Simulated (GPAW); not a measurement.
# TiTeS (P3m1) in GPAW: single point with LDA

Aim: the single point of TiTeS with LDA.

Program: GPAW 26.7.0. These are calculated values, not measurements. Logs are shortened: lines on timing, memory, paths and dates and some standing lists are left out, and cuts for length are marked. The log counts tension as positive stress, the text compression.

### 1 The structure

It takes space group P3m1 (No. 156, trigonal). The conventional cell has a = 3.604 Å, b = 3.604 Å, c = 6.526 Å, α = 90.00°, β = 90.00°, γ = 120.00°. Around Te (site symmetry 3m) lie 3 Ti at 2.80 Å. Ti (site symmetry 3m) is surrounded by 3 S at 2.41 Å. S (site symmetry 3m) has 3 Ti at 2.41 Å as nearest neighbours.

The cell comes from a database or a generator and needn't be the stable form of this composition.

### 2 Single point, LDA

run.py

```python
from ase import Atoms
from ase.dft.bandgap import bandgap
from ase.io import write
from ase.units import GPa
from gpaw import GPAW, PW

atoms = Atoms(['Te', 'Ti', 'S'],
              cell=[[3.6035012298, 0.0, 0.0],
                    [-1.8017506149, 3.1207236076, 0.0],
                    [0.0, 0.0, 6.5255863808]],
              scaled_positions=[[0.0, 0.0, 0.7470097],
                                [0.3333333333, 0.6666666667, 0.03326523],
                                [0.6666666667, 0.3333333333, 0.21972407]],
              pbc=True)

calc = GPAW(mode=PW(450),
            xc='LDA',
            kpts={'size': (7, 7, 4), 'gamma': True},
            occupations={'name': 'fermi-dirac', 'width': 0.05},
            nbands=24,
            maxiter=120,
            txt='gpaw.txt')
atoms.calc = calc
energy = atoms.get_potential_energy()
forces = atoms.get_forces()
stress = atoms.get_stress()
calc.write('gs.gpw')
write('result.traj', atoms)
print(f'Energy: {energy:.6f} eV')
print('Forces (eV/A):')
print(forces.round(4))
print('Stress (GPa):', (stress / GPa).round(3))
print('Fermi level:', round(calc.get_fermi_level(), 4), 'eV')
print(f'Gap: {bandgap(calc)[0]:.4f} eV, direct: {bandgap(calc, direct=True)[0]:.4f} eV')
```

Potentials or basis: the program's PAW data sets (release 1.2.1) made for this functional, pw.

On the command line:

```
> OMP_NUM_THREADS=1 python run.py
```

gpaw.txt:

```text
__  _  _
 | _ |_)|_||  |
 |__||  | ||/\| - 26.7.0

Input parameters:
  mode=PW(ecut=450.00000000000006),
  kpts=MonkhorstPack(size=(7, 7, 4), gamma=True),
  maxiter=120,
  nbands=24,
  occupations=Occupations(name='fermi-dirac', width=0.05),
  xc=XC(name='LDA')

Diagonalizing LCAO Hamiltonian
Converting LCAO to pw mode

       Te

            S
         Ti

Atoms  # Å, Bohr magnetons
|   | symbol |         x |        y |        z |    initial magnetic moments |
|---|--------|-----------|----------|----------|-----------------------------|
| 0 |     Te |  0.000000 | 0.000000 | 4.874676 | ( 0.0000,  0.0000,  0.0000) |
| 1 |     Ti | -0.000000 | 2.080482 | 0.217075 | ( 0.0000,  0.0000,  0.0000) |
| 2 |      S |  1.801751 | 1.040241 | 1.433828 | ( 0.0000,  0.0000,  0.0000) |

Unit cell  # Å
| periodic |         x |        y |        z |  lengths |     angles |
|----------|-----------|----------|----------|----------|------------|
|      yes |  3.603501 | 0.000000 | 0.000000 | 3.603501 |  90.000000 |
|      yes | -1.801751 | 3.120724 | 0.000000 | 3.603501 |  90.000000 |
|      yes |  0.000000 | 0.000000 | 6.525586 | 6.525586 | 120.000000 |

Number of symmetries: 6
Symmetry operations  # r_c * U_cc + t_c -> r_c
|   | kind |            matrix            |
|---|------|------------------------------|
| 0 |  σ   |  1, 1, 0,  0,-1, 0,  0, 0, 1 |
| 1 |  E   |  1, 0, 0,  0, 1, 0,  0, 0, 1 |
| 2 |  C3  |  0, 1, 0, -1,-1, 0,  0, 0, 1 |
| 3 |  σ   |  0,-1, 0, -1, 0, 0,  0, 0, 1 |
| 4 |  σ   | -1, 0, 0,  1, 1, 0,  0, 0, 1 |
| 5 |  C3  | -1,-1, 0,  1, 0, 0,  0, 0, 1 |

BZ-sampling:
  Number of BZ points: 196
  Number of IBZ points: 28

  Monkhorst-Pack size: [7, 7, 4]
  Monkhorst-Pack shift: [0.0, 0.0, 0.125]

K-points  # in reciprocal-cell coordinates
|     |                                coordinates |     weight |
|-----|--------------------------------------------|------------|
|   0 | (  0.00000000,   0.00000000,   0.00000000) | 0.00510204 |
|   1 | (  0.00000000,   0.00000000,   0.25000000) | 0.01020408 |
|   2 | (  0.00000000,   0.00000000,   0.50000000) | 0.00510204 |
|   3 | (  0.14285714,   0.00000000,  -0.25000000) | 0.03061224 |
|   4 | (  0.14285714,   0.00000000,   0.00000000) | 0.03061224 |
|   5 | (  0.14285714,   0.00000000,   0.25000000) | 0.03061224 |
|   6 | (  0.14285714,   0.00000000,   0.50000000) | 0.03061224 |
|   7 | (  0.28571429,  -0.14285714,   0.00000000) | 0.03061224 |
|   8 | (  0.28571429,  -0.14285714,   0.25000000) | 0.06122449 |
|   9 | (  0.28571429,  -0.14285714,   0.50000000) | 0.03061224 |
| ... |                                            |            |
|  27 | (  0.42857143,   0.42857143,   0.50000000) | 0.03061224 |

Plane wave coefficients: 1602
Cutoff: 450.00000000000006 eV

Spin-components: 1 (collinear spins)
Bands:           24
Projectors:      16
Spin-degeneracy: 2
Datatype:        complex128

Parallelization:
  kpt:    1
  domain: 1
  band:   1

Density:
  Valence electrons: 24.0
  Components: 1
  Grid points: [18 18 32]
  Charge: 0.0  # |e|

Potential:
  Grid points: [18 18 32]

species:
  Te:
    name:    Tellurium
    Z:       52.0
    valence: 6
    core:    46
    charge:  0.0  # [|e|]
    compensation charges:
      type: gauss
      rc: 0.36  # [Å]
      lmax: 2
    cutoffs:
      filter: 2.09  # [Å]
      core: 3.17  # [Å]
    projectors
    | kind |    occ | energy [eV] | rcut [Å] |
    |------|--------|-------------|----------|
    |   5s |  2.000 |     -15.337 |    1.180 |
    |   5p |  4.000 |      -6.113 |    1.196 |
    |    s |        |      11.875 |    1.180 |
    |    p |        |      21.098 |    1.196 |
    |    d |        |       0.000 |    1.238 |

    Using partial waves for Te as LCAO basis

  Ti:
    name:    Titanium
    Z:       22.0
    valence: 12
    core:    10
    charge:  0.0  # [|e|]
    compensation charges:
      type: gauss
      rc: 0.38  # [Å]
      lmax: 2
    cutoffs:
      filter: 2.23  # [Å]
      core: 1.02  # [Å]
    projectors
    | kind |    occ | energy [eV] | rcut [Å] |
    |------|--------|-------------|----------|
    |   3s |  2.000 |     -62.257 |    1.270 |
    |   4s |  2.000 |      -4.593 |    1.270 |
    |   3p |  6.000 |     -38.791 |    1.058 |
    |   4p |  0.000 |      -1.536 |    1.058 |
    |   3d |  2.000 |      -4.463 |    1.058 |
    |    d |        |      22.748 |    1.058 |

    Using partial waves for Ti as LCAO basis

  S:
    name:    Sulfur
    Z:       16.0
    valence: 6
    core:    10
    charge:  0.0  # [|e|]
    compensation charges:
      type: gauss
      rc: 0.24  # [Å]
      lmax: 2
    cutoffs:
      filter: 1.77  # [Å]
      core: 1.66  # [Å]
    projectors
    | kind |    occ | energy [eV] | rcut [Å] |
    |------|--------|-------------|----------|
    |   3s |  2.000 |     -17.278 |    0.974 |
    |   3p |  4.000 |      -7.106 |    0.979 |
    |    s |        |       9.933 |    0.974 |
    |    p |        |      20.105 |    0.979 |
    |    d |        |       0.000 |    0.900 |

    Using partial waves for S as LCAO basis

Reference energy: -218636.029146  # eV

eigensolver:
  PPCG
  Converge bands: occupied
  niter=2

density mixing:
  MSR1-Mixer
  Pratt-step length: 0.05
  Maximum mixing coefficient: 0.75
  Old densities: 10
  SVD Regularization: 0.005
  Good broyden scale: 1.0
  Trust region scale: 1.0
  Backstep threshold: 4.0
  History deletion threshold: 6.0
  Fourier metric: weight=20.0, sigma=0.015

occupation numbers:
  Fermi-Dirac:
    width: 0.0500  # eV

poisson solver:
  ecut: 3600.0000000000005  # eV

xc functional:
  name: None

convergence criteria:
- Maximum [total energy] change in last 3 cyles: 0.0005 eV / valence electron
- Maximum integral of absolute [dens]ity change: 0.0001 electrons / valence electron
- Maximum integral of absolute [eigenst]ate change: 4e-08 eV^2 / valence electron
maximum number of iterations: 120

SCF iterations
|iter     | |      energy | eigst |  dens |
|---------|-|-------------|-------|-------|
|iter:   1| |  -19.540155 | +0.03 |       |
|iter:   2| |  -19.433261 | -2.03 | -1.14 |
|iter:   3| |  -19.122432 | -1.76 | -1.19 |
|iter:   4| |  -19.168739 | -2.24 | -1.52 |
|iter:   5| |  -19.077729 | -2.86 | -1.49 |
|iter:   6| |  -19.076401 | -3.61 | -1.97 |
|iter:   7| |  -19.076292c| -4.75 | -2.84 |
|iter:   8| |  -19.076297c| -5.64 | -3.34 |
|iter:   9| |  -19.076288c| -6.39 | -3.61 |
|iter:  10| |  -19.076288c| -7.66c| -4.26c|

Converged in 10 steps
Energy contributions relative to reference atoms: (reference = -218636.029146)

Energy contributions:
  Kinetic:          18.281920
  Coulomb:         -20.073189
  Zero:              0.132483
  External:          0.000000
  Xc:              -17.412944
  Entropy:          -0.009118
  Spinorbit:         0.000000
  ----------------------------
  Free energy:     -19.080847
  Extrapolated:    -19.076288

dipole moment: (-8.453249, -12.974381, -15.381220)  # |e|*Ang

Fermi level: 5.565
Eigenvalues  # (at kpt = [0.000, 0.000, 0.000])
| band index |      eig [eV] | occ [0-2] |
|------------|---------------|-----------|
|          0 |       -51.523 |     2.000 |
|        ... |               |           |
|          2 |       -28.085 |     2.000 |
|          3 |       -28.053 |     2.000 |
|          4 |        -7.890 |     2.000 |
|          5 |        -6.175 |     2.000 |
|          6 |         0.361 |     2.000 |
|          7 |         2.508 |     2.000 |
[... 8 lines left out ...]
|         16 |         8.942 |     0.000 |
|         17 |        10.029 |     0.000 |
|        ... |               |           |
|         23 |        16.588 |     0.000 |

No gap
No difference between direct/indirect transitions

Forces  # eV/Ang
|       x |        y |        z |
|---------|----------|----------|
| 0.00000 |  0.00000 |  0.22881 |  # Te   0
| 0.00000 |  0.00000 |  0.12067 |  # Ti   1
| 0.00000 | -0.00000 | -0.34693 |  # S    2

Stress tensor  # eV/Ang^3
|        x |         y |         z |
|----------|-----------|-----------|
| 0.034148 |  0.000000 |  0.000000 |
| 0.000000 |  0.034148 | -0.000000 |
| 0.000000 | -0.000000 |  0.024157 |

# Writing to gs.gpw (mode='')
```

Wall time 16 s (1 thread of Arm Neoverse V2, shared host); peak memory 0.16 GiB.

What came out:

```yaml
Free_energy: -19.0808 eV
Pressure: -4.9 GPa
Largest_force: 0.347 eV/Å
Band_gap_on_the_k_mesh: none (metal or under the smearing width)
```

Forces on the atoms (eV/Å):
```
Te   0.000  0.000  0.229
Ti   0.000  0.000  0.121
S    0.000  0.000 -0.347
```

Caveat: the cutoff is short for stress and forces, so pressures can be off by a GPa or more. The run has no spin-orbit coupling, so splittings on Te are missing.
